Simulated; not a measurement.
# NbCrP (Pnma): which magnetic order lies lowest, part 2 of 2

Which of a few magnetic orders of NbCrP (Pnma) is lowest at one geometry?

DFT PBE, scalar-relativistic, plane waves, PAW. The steps go on from the part before.

**4. Antiferromagnetic, in the cell as typed**

The input, input.yaml:

```yaml
crystal:
  lattice:
    - [6.2664567764, 0.0, 0.0]
    - [0.0, 3.5370594214, 0.0]
    - [0.0, 0.0, 7.3807951211]
  atoms:
    - { symbol: Nb, position: [0.5310562839, 0.25, 0.8274599758] }
    - { symbol: Nb, position: [0.0310562839, 0.25, 0.6725400242] }
    - { symbol: Nb, position: [0.9689437161, 0.75, 0.3274599758] }
    - { symbol: Nb, position: [0.4689437161, 0.75, 0.1725400242] }
    - { symbol: Cr, position: [0.357226344, 0.75, 0.5593452737], spin: 2.0 }
    - { symbol: Cr, position: [0.142773656, 0.25, 0.0593452737], spin: -2.0 }
    - { symbol: Cr, position: [0.857226344, 0.75, 0.9406547263], spin: -2.0 }
    - { symbol: Cr, position: [0.642773656, 0.25, 0.4406547263], spin: 2.0 }
    - { symbol: P, position: [0.2699001006, 0.25, 0.368369044] }
    - { symbol: P, position: [0.7699001006, 0.25, 0.131630956] }
    - { symbol: P, position: [0.7300998994, 0.75, 0.631630956] }
    - { symbol: P, position: [0.2300998994, 0.75, 0.868369044] }
basis:
  ecutwfc: 420
  ecutrho_ratio: 4
kpoints:
  mp_grid: { grid: [6, 10, 6] }
hamiltonian:
  xc: pbe
scf:
  occupations: { method: gaussian, width: 0.05 }
  lower_state_search: "off"
output:
  forces: true
  stress: true
  eigenvalues: true
  populations: true
magnetization:
  spin_polarized: true
```

Launch:

```
$ dft run input.yaml --threads 4 --pin off --max-ram 10240MiB --backend cpu --events-out ev --progress --plain --runs-dir out
```

Standard output:

```text
Warning: RAYON_NUM_THREADS=4 ignored (pool sized by the plan → 4); use --threads N
Engine: dft, x86_64-unknown-linux-gnu
Pseudopotentials: kind: paw
Pseudopotential: Nb, paw, valence charge 13, recommended cutoff 420 eV (normal), Nb.paw
Pseudopotential: Cr, paw, valence charge 14, recommended cutoff 420 eV (normal), Cr.paw
Pseudopotential: P, paw, valence charge 5, recommended cutoff 420 eV (normal), P.paw
Functional definition: PBE
  parameter kappa = 0.804
  parameter beta = 0.06672455060314922
  exchange = pbe_x(kappa = kappa, mu = beta*pi^2/3)
  correlation = pbe_c(beta = beta)
Crystal: 12 atoms, lattice volume = 163.594 Å³
Basis set: ecut = 420 eV, 3171 PW (Γ), exchange–correlation on 90×48×100 points (8 copies of the dense FFT grid, shifted against one another)
Bands: 82, of which v1, the nominal top of the filled ones, is band 64 counted from 1 (63 counted from 0)
Symmetry: 4 space group operations
Space group: P21/m (ITA 11), of the structure as read, at distance tolerance 5.5e-5 Å
Magnetic group: BNS 62.448 (UNI 546), of the structure as read, at distance tolerance 5.5e-5 Å
k-points: 120 of 360
Non-local potential: Nb, projectors of the file, l = 0: 3, l = 1: 2, l = 2: 2, l = 3: 1
Non-local potential: Cr, projectors of the file, l = 0: 3, l = 1: 2, l = 2: 3, l = 3: 1
Non-local potential: P, projectors of the file, l = 0: 2, l = 1: 2, l = 2: 2
PAW form: soft (Blöchl's): semilocal exchange-correlation on the pseudo side does not see the compensation charge
PAW one-centre angular grid: Nb, 590 points (default); XC on 64 Gauss nodes
PAW one-centre angular grid: Cr, 590 points (default); XC on 64 Gauss nodes
PAW one-centre angular grid: P, 110 points (default); XC on 64 Gauss nodes
Initial density: superposition of atomic densities (chi_scale 0.1, normalization cell)
Starting moments: Σ|m| = 8 μB on 4 of 12 sites
Starting magnetic order: altermagnet, d-wave, planar spin-momentum locking; spin-degenerate planes through Γ normal to [0 0 1], [1 0 0] of the run's lattice
Initial wavefunctions: pseudopotential atomic-orbital guess
Functional: x = pbe(κ = 0.804, μ = 0.2195149727645171), c = pbe(β = 0.06672455060314922)
SCF iter   1: F=—  HF=-34761.429803 eV  |F-HF|=—  |Δ(HF+E_count)|=         —  Δρ=9.77e-2 (↑9.77e-2 ↓9.77e-2)  dr2=4.79e1  dr2_m=4.41e0  M=-0.000 μB ∫|m|=4.905 μB  β_m=0.30  ethr=3.10e-3  ⟨swp⟩=5.8  Hψ=73349  notcnv=0  defer=153
preconditioner: auto → Kerker (q_TF=auto, 2.619 Å⁻¹)  [metal: Δε(μ)=0.002 eV  Ē_g=6.924 eV  σ=0.050 eV  W_gap=0.03  n_scr=44 (ndim 8)  ℏωp=23.2 eV  f_vac=0.000  D(μ)=11.05/eV (n_scr^D=112)]
spin=Collinear: Kerker preconditioning applied to the charge; magnetization (m = ρ↑ − ρ↓) channel mixes plain (no charge-response kernel on spin).
SCF iter   2: F=—  HF=-34754.858102 eV  |F-HF|=—  |Δ(HF+E_count)|=    6.57e0  Δρ=4.02e-2 (↑4.02e-2 ↓4.02e-2)  dr2=1.66e1  dr2_m=4.84e-1  M=-0.000 μB ∫|m|=6.313 μB  β_m=0.30  ethr=3.10e-3  ⟨swp⟩=3.0  Hψ=42999  notcnv=0  defer=2537
SCF iter   3: F=—  HF=-34752.935843 eV  |F-HF|=—  |Δ(HF+E_count)|=    1.92e0  Δρ=3.26e-2 (↑3.25e-2 ↓3.26e-2)  dr2=5.36e0  dr2_m=6.10e-1  M=0.001 μB ∫|m|=5.784 μB  β_m=0.30  ethr=3.10e-3  ⟨swp⟩=2.4  Hψ=28454  notcnv=0  defer=2649
SCF iter   4: F=—  HF=-34751.566475 eV  |F-HF|=—  |Δ(HF+E_count)|=    1.37e0  Δρ=1.39e-2 (↑1.39e-2 ↓1.39e-2)  dr2=2.34e-1  dr2_m=1.98e-1  M=-0.002 μB ∫|m|=5.955 μB  β_m=0.30  ethr=3.10e-3  ⟨swp⟩=3.3  Hψ=31577  notcnv=0  defer=2662
SCF iter   5: F=—  HF=-34751.632847 eV  |F-HF|=—  |Δ(HF+E_count)|=   6.64e-2  Δρ=1.19e-2 (↑1.10e-2 ↓1.19e-2)  dr2=1.19e-1  dr2_m=1.70e-1  M=0.015 μB ∫|m|=5.786 μB  β_m=0.30  ethr=1.83e-4  ⟨swp⟩=2.2  Hψ=37841  notcnv=0  defer=2622
SCF iter   6: F=—  HF=-34751.640638 eV  |F-HF|=—  |Δ(HF+E_count)|=   7.79e-3  Δρ=8.40e-3 (↑8.40e-3 ↓6.69e-3)  dr2=3.62e-2  dr2_m=8.17e-2  M=-0.033 μB ∫|m|=5.797 μB  β_m=1.00  ethr=9.26e-5  ⟨swp⟩=2.2  Hψ=25476  notcnv=0  defer=2622
SCF iter   7: F=—  HF=-34751.673361 eV  |F-HF|=—  |Δ(HF+E_count)|=   3.27e-2  Δρ=1.80e-3 (↑1.80e-3 ↓1.61e-3)  dr2=1.34e-2  dr2_m=2.51e-3  M=-0.010 μB ∫|m|=5.731 μB  β_m=0.30  ethr=2.83e-5  ⟨swp⟩=2.2  Hψ=33688  notcnv=0  defer=2622
SCF iter   8: F=—  HF=-34751.674853 eV  |F-HF|=—  |Δ(HF+E_count)|=   1.49e-3  Δρ=2.18e-3 (↑1.87e-3 ↓2.18e-3)  dr2=2.22e-3  dr2_m=5.67e-3  M=-0.005 μB ∫|m|=5.649 μB  β_m=0.30  ethr=1.04e-5  ⟨swp⟩=2.0  Hψ=21917  notcnv=0  defer=2622
Mixer restart at iter 8: flushing history
spin-set hold released at iteration 8 (site moments contracting): the magnetisation degrees of freedom join the quasi-Newton model from the next iteration; the mixer history was flushed
SCF iter   9: F=—  HF=-34751.677942 eV  |F-HF|=—  |Δ(HF+E_count)|=   3.09e-3  Δρ=2.04e-3 (↑2.04e-3 ↓1.68e-3)  dr2=1.25e-3  dr2_m=5.08e-3  M=-0.013 μB ∫|m|=5.608 μB  β_m=0.65  ethr=1.73e-6  ⟨swp⟩=2.0  Hψ=29295  notcnv=0  defer=2622
[... 1 line left out ...]
SCF iter  11: F=—  HF=-34751.684124 eV  |F-HF|=—  |Δ(HF+E_count)|=   3.62e-3  Δρ=3.78e-3 (↑3.78e-3 ↓4.82e-4)  dr2=4.17e-2  dr2_m=5.78e-3  M=-0.058 μB ∫|m|=5.484 μB  β_m=0.20  ethr=9.75e-7  ⟨swp⟩=2.9  Hψ=36432  notcnv=0  defer=2618
SCF iter  12: F=—  HF=-34751.686450 eV  |F-HF|=—  |Δ(HF+E_count)|=   2.33e-3  Δρ=1.95e-3 (↑1.18e-3 ↓1.95e-3)  dr2=2.20e-3  dr2_m=3.65e-3  M=0.008 μB ∫|m|=5.379 μB  β_m=0.39  ethr=9.75e-7  ⟨swp⟩=2.4  Hψ=35228  notcnv=0  defer=2620
SCF iter  13: F=—  HF=-34751.688901 eV  |F-HF|=—  |Δ(HF+E_count)|=   2.45e-3  Δρ=2.96e-4 (↑2.73e-4 ↓2.96e-4)  dr2=6.18e-5  dr2_m=1.02e-4  M=-0.001 μB ∫|m|=5.149 μB  β_m=0.69  ethr=9.75e-7  ⟨swp⟩=2.9  Hψ=32917  notcnv=0  defer=2621
SCF iter  14: F=—  HF=-34751.689069 eV  |F-HF|=—  |Δ(HF+E_count)|=   1.69e-4  Δρ=1.42e-4 (↑1.42e-4 ↓1.39e-4)  dr2=3.61e-5  dr2_m=2.11e-5  M=-0.001 μB ∫|m|=5.110 μB  β_m=0.85  ethr=4.83e-8  ⟨swp⟩=2.2  Hψ=35024  notcnv=0  defer=2611
SCF iter  15: F=—  HF=-34751.689135 eV  |F-HF|=—  |Δ(HF+E_count)|=   6.56e-5  Δρ=8.23e-5 (↑8.01e-5 ↓8.23e-5)  dr2=3.77e-5  dr2_m=3.33e-6  M=-0.001 μB ∫|m|=5.081 μB  β_m=0.85  ethr=2.82e-8  ⟨swp⟩=2.5  Hψ=33031  notcnv=0  defer=2611
SCF iter  16: F=—  HF=-34751.689135 eV  |F-HF|=—  |Δ(HF+E_count)|=   4.41e-7  Δρ=3.87e-5 (↑3.66e-5 ↓3.87e-5)  dr2=1.18e-5  dr2_m=2.14e-7  M=-0.000 μB ∫|m|=5.077 μB  β_m=0.90  ethr=2.82e-8  ⟨swp⟩=2.0  Hψ=20648  notcnv=0  defer=2610
SCF iter  17: F=—  HF=-34751.689135 eV  |F-HF|=—  |Δ(HF+E_count)|=   7.04e-7  Δρ=6.00e-6 (↑6.00e-6 ↓2.99e-6)  dr2=1.26e-7  dr2_m=1.14e-8  M=-0.000 μB ∫|m|=5.077 μB  β_m=0.95  ethr=9.20e-9  ⟨swp⟩=2.0  Hψ=20995  notcnv=0  defer=2610
iter 18 met the thresholds in force, and the SCF goes on: an eigenvalue changes by 1.33 meV, over its tolerance of 0.50 meV (output.eigenvalues, Limitations)
SCF iter  18: F=-34751.689134 eV  HF=-34751.689135 eV  |F-HF|=8.54e-8  |Δ(HF+E_count)|=   7.79e-9  Δρ=4.77e-6 (↑4.77e-6 ↓1.48e-6)  dr2=9.10e-8  dr2_m=5.89e-9  M=-0.000 μB ∫|m|=5.077 μB  β_m=0.97  ethr=7.81e-11  ⟨swp⟩=10.3  Hψ=83037  notcnv=0
SCF iter  19: F=-34751.689135 eV  HF=-34751.689135 eV  |F-HF|=5.45e-9  |Δ(HF+E_count)|=   2.51e-9  Δρ=1.32e-6 (↑1.32e-6 ↓6.41e-7)  dr2=5.87e-9  dr2_m=8.44e-10  M=-0.000 μB ∫|m|=5.077 μB  ethr=7.11e-11  ⟨swp⟩=1.5  Hψ=40433  notcnv=0
SCF 1 converged in 19 iterations: F = -34751.689135 eV  dr2 = 5.87e-9
SCF converged after 19 iterations
an eigenvalue changed by more than its tolerance at an iteration that met the thresholds in force, so the SCF went on 1 time: the last check found none over its tolerance
Magnetization: -0.0002 μB (63.9999 up, 64.0001 down)
Absolute magnetization: 5.0895 μB (∫|ρ↑−ρ↓|, with the PAW one-centre terms)
Spin contamination: 2.1664 ħ² per cell (⟨S²⟩ above its minimum at these occupations)
Per-site moments (μB) at R_I (Å): [(-0.00037766815870034367, 1.0734955513580047), (0.0003854946602397316, 1.0734955513580047), (0.00038549466023958583, 1.0734955513580047), (-0.00037766815870031824, 1.0734955513580045), (1.0407224970961362, 0.959805429756507), (-1.0408050943865068, 0.959805429756507), (-1.0408050943865066, 0.959805429756507), (1.0407224970961366, 0.959805429756507), (0.002876238784884212, 0.959805429756507), (-0.0028743209895870526, 0.959805429756507), (0.0028762387848841166, 0.959805429756507), (-0.00287432098958702, 0.959805429756507)]
Free energy (F): -34751.689135 eV
Harris-Foulkes:  -34751.689135 eV  (|F-HF|=5.45e-9)
Internal energy: -34751.675320 eV  (E = F + TS)
E sigma→0 (E₀):  -34751.682227 eV
Entropy (-TS):   -0.013815 eV (-1.151 meV/atom)
Fermi energy:    17.842258 eV
--- Per-component energies (eV) ---
  E_band       = -769.910565
  E_kinetic    = 3260.991093
  E_local      = -8856.100927  (includes V_loc(G=0)·N_el)
  E_nonlocal   = 926.700126
  E_hartree    = 3574.426198
  E_xc         = -1520.985671
  E_vxc        = -1826.857175  (∫ρ·V_xc dr)
  E_paw        = -19354.732652  (= ΣΔE_a)
  E_vpaw       = -1423.493003  (= ΣTr[D̂ρ^β])
  E_aug_tail   = 0.001567  (compensation charges beyond the density's cutoff)
  E_ewald      = -12781.975054
  E_smearing   = -0.013815  (= −TS)
  E_closure    = 0.000000  (closes the sum)
  Σ components = -34751.689135   (vs F -34751.689135, Δ=0.00e0)
--- Forces (eV/Å), atoms counted from 1 ---
  atom   1  Nb     0.08236437     0.00000000    -0.02141126
  atom   2  Nb     0.08236815     0.00000000     0.02137319
  atom   3  Nb    -0.08236815     0.00000000    -0.02137319
  atom   4  Nb    -0.08236437     0.00000000     0.02141126
  atom   5  Cr    -0.04342699     0.00000000    -0.09196820
  atom   6  Cr     0.04342418     0.00000000    -0.09195217
  atom   7  Cr    -0.04342418     0.00000000     0.09195217
  atom   8  Cr     0.04342699     0.00000000     0.09196820
  atom   9  P      0.08255077     0.00000000     0.00214484
  atom  10  P      0.08257388     0.00000000    -0.00213767
  atom  11  P     -0.08255077     0.00000000    -0.00214484
  atom  12  P     -0.08257388     0.00000000     0.00213767
  max |Σ_I F_I| component: 4.16e-17 eV/Å
--- Stress (GPa, compression-positive) ---
       -1.025598       0.000000       0.000024
        0.000000      -0.724575       0.000000
        0.000025       0.000000      -0.240886
  P = ⅓ Tr σ = -0.6637 GPa (-6.637 kbar)
--- Band table (eV; the first three rows and the last of 240) ---
[... 4 lines left out ...]
--- Löwdin populations: 12 sites ---
  site symbol       q [e]    m [muB]
     0     Nb     12.9397    -0.0029
     1     Nb     12.9397     0.0029
     2     Nb     12.9397     0.0029
     3     Nb     12.9397    -0.0029
     4     Cr     13.8310     1.1947
     5     Cr     13.8310    -1.1948
     6     Cr     13.8310    -1.1948
     7     Cr     13.8310     1.1947
     8      P      4.9436    -0.0038
     9      P      4.9436     0.0038
    10      P      4.9436    -0.0038
    11      P      4.9436     0.0038
  spilling = 0.008928 (of n_electrons = 128.000000)
```

Run time: 54 s. Hardware: 4 threads of Intel Xeon 6975P-C (Granite Rapids), shared host; peak memory 2.2 GiB.

Result: volume 13.633 Å³/atom, pressure -0.66 GPa, no gap, moments in the atoms' spheres Cr 1.04, -1.04 μB.

In this order, neighbours among magnetic atoms: 2 of 2 parallel, 2 of 2 parallel (shell by shell, nearest first).

**5. No spin polarisation**

The input, input.yaml:

```yaml
crystal:
  lattice:
    - [6.2664567764, 0.0, 0.0]
    - [0.0, 3.5370594214, 0.0]
    - [0.0, 0.0, 7.3807951211]
  atoms:
    - { symbol: Nb, position: [0.5310562839, 0.25, 0.8274599758] }
    - { symbol: Nb, position: [0.0310562839, 0.25, 0.6725400242] }
    - { symbol: Nb, position: [0.9689437161, 0.75, 0.3274599758] }
    - { symbol: Nb, position: [0.4689437161, 0.75, 0.1725400242] }
    - { symbol: Cr, position: [0.357226344, 0.75, 0.5593452737] }
    - { symbol: Cr, position: [0.142773656, 0.25, 0.0593452737] }
    - { symbol: Cr, position: [0.857226344, 0.75, 0.9406547263] }
    - { symbol: Cr, position: [0.642773656, 0.25, 0.4406547263] }
    - { symbol: P, position: [0.2699001006, 0.25, 0.368369044] }
    - { symbol: P, position: [0.7699001006, 0.25, 0.131630956] }
    - { symbol: P, position: [0.7300998994, 0.75, 0.631630956] }
    - { symbol: P, position: [0.2300998994, 0.75, 0.868369044] }
basis:
  ecutwfc: 420
  ecutrho_ratio: 4
kpoints:
  mp_grid: { grid: [6, 10, 6] }
hamiltonian:
  xc: pbe
scf:
  occupations: { method: gaussian, width: 0.05 }
output:
  forces: true
  stress: true
  eigenvalues: true
```

Launch:

```
$ dft run input.yaml --threads 4 --pin off --max-ram 10240MiB --backend cpu --events-out ev --progress --plain --runs-dir out
```

Standard output, shortened:

```text
Warning: RAYON_NUM_THREADS=4 ignored (pool sized by the plan → 4); use --threads N
[...]
Pseudopotentials: kind: paw
Pseudopotential: Nb, paw, valence charge 13, recommended cutoff 420 eV (normal), Nb.paw
Pseudopotential: Cr, paw, valence charge 14, recommended cutoff 420 eV (normal), Cr.paw
Pseudopotential: P, paw, valence charge 5, recommended cutoff 420 eV (normal), P.paw
Functional definition: PBE
[...]
Crystal: 12 atoms, lattice volume = 163.594 Å³
Basis set: ecut = 420 eV, 3171 PW (Γ), exchange–correlation on 90×48×100 points (8 copies of the dense FFT grid, shifted against one another)
Bands: 77, of which v1, the nominal top of the filled ones, is band 64 counted from 1 (63 counted from 0)
Symmetry: 8 space group operations
Space group: Pnma (ITA 62), of the structure as read, at distance tolerance 5.5e-5 Å
k-points: 96 of 360
[...]
SCF converged after 7 iterations
Free energy (F): -34751.457093 eV
[...]
E sigma→0 (E₀):  -34751.448058 eV
Entropy (-TS):   -0.018071 eV (-1.506 meV/atom)
Fermi energy:    17.904049 eV
[...]
--- Forces (eV/Å), atoms counted from 1 ---
  atom   1  Nb     0.07766166     0.00000000    -0.12467992
  atom   2  Nb     0.07766166     0.00000000     0.12467992
  atom   3  Nb    -0.07766166     0.00000000    -0.12467992
  atom   4  Nb    -0.07766166     0.00000000     0.12467992
  atom   5  Cr     0.20439807     0.00000000    -0.26362807
  atom   6  Cr    -0.20439807     0.00000000    -0.26362807
  atom   7  Cr     0.20439807     0.00000000     0.26362807
  atom   8  Cr    -0.20439807    -0.00000000     0.26362807
[...]
--- Stress (GPa, compression-positive) ---
       -3.335470       0.000000       0.000000
        0.000000      -2.094901       0.000000
        0.000000       0.000000      -1.802374
  P = ⅓ Tr σ = -2.4109 GPa (-24.109 kbar)
--- Band table (eV; the first three rows and the last of 96) ---
[...]
```

Wall time 8.4 s (4 threads of Intel Xeon 6975P-C (Granite Rapids), shared host); peak memory 1.3 GiB.

In short: volume 13.633 Å³/atom, pressure -2.41 GPa, no gap.

**6. Comparison**

Orders of one name are numbered as they were run above.

| order | above the lowest (meV/atom) | largest moment (μB) | pressure (GPa) | gap on the mesh (eV) | order kept |
| --- | --- | --- | --- | --- | --- |
| ferromagnetic | 0.0 | 1.25 | 0.0 | 0.00 | yes |
| antiferromagnetic, in the cell as typed (1) | 8.1 | 1.06 | -0.6 | 0.00 | yes |
| antiferromagnetic, in the cell as typed (2) | 13.6 | 0.87 | -1.1 | 0.00 | yes |
| antiferromagnetic, in the cell as typed (3) | 8.8 | 1.04 | -0.7 | 0.00 | yes |
| no spin polarisation | 28.3 | 0.00 | -2.4 | 0.00 | yes |

The first row is the run of the earlier session that started with parallel moments (-2895.9823 eV/atom).

**7. Summary of results**

This closing draws on all 2 parts.

```
            quantity                                                      value
        orders tried                                                          5
              lowest                                              ferromagnetic
largest moment there                                                    1.25 μB
       next above it  antiferromagnetic, in the cell as typed (1), 8.1 meV/atom
```

**Reading.** Of the orders that kept their pattern, the lowest is: ferromagnetic. The next lies 8.1 meV/atom higher. Under stress at this geometry, and so lower once relaxed: antiferromagnetic, in the cell as typed (2) (-1.1 GPa); no spin polarisation (-2.4 GPa). Only these orders were tried, at zero temperature; the one found in experiment may not be among them.
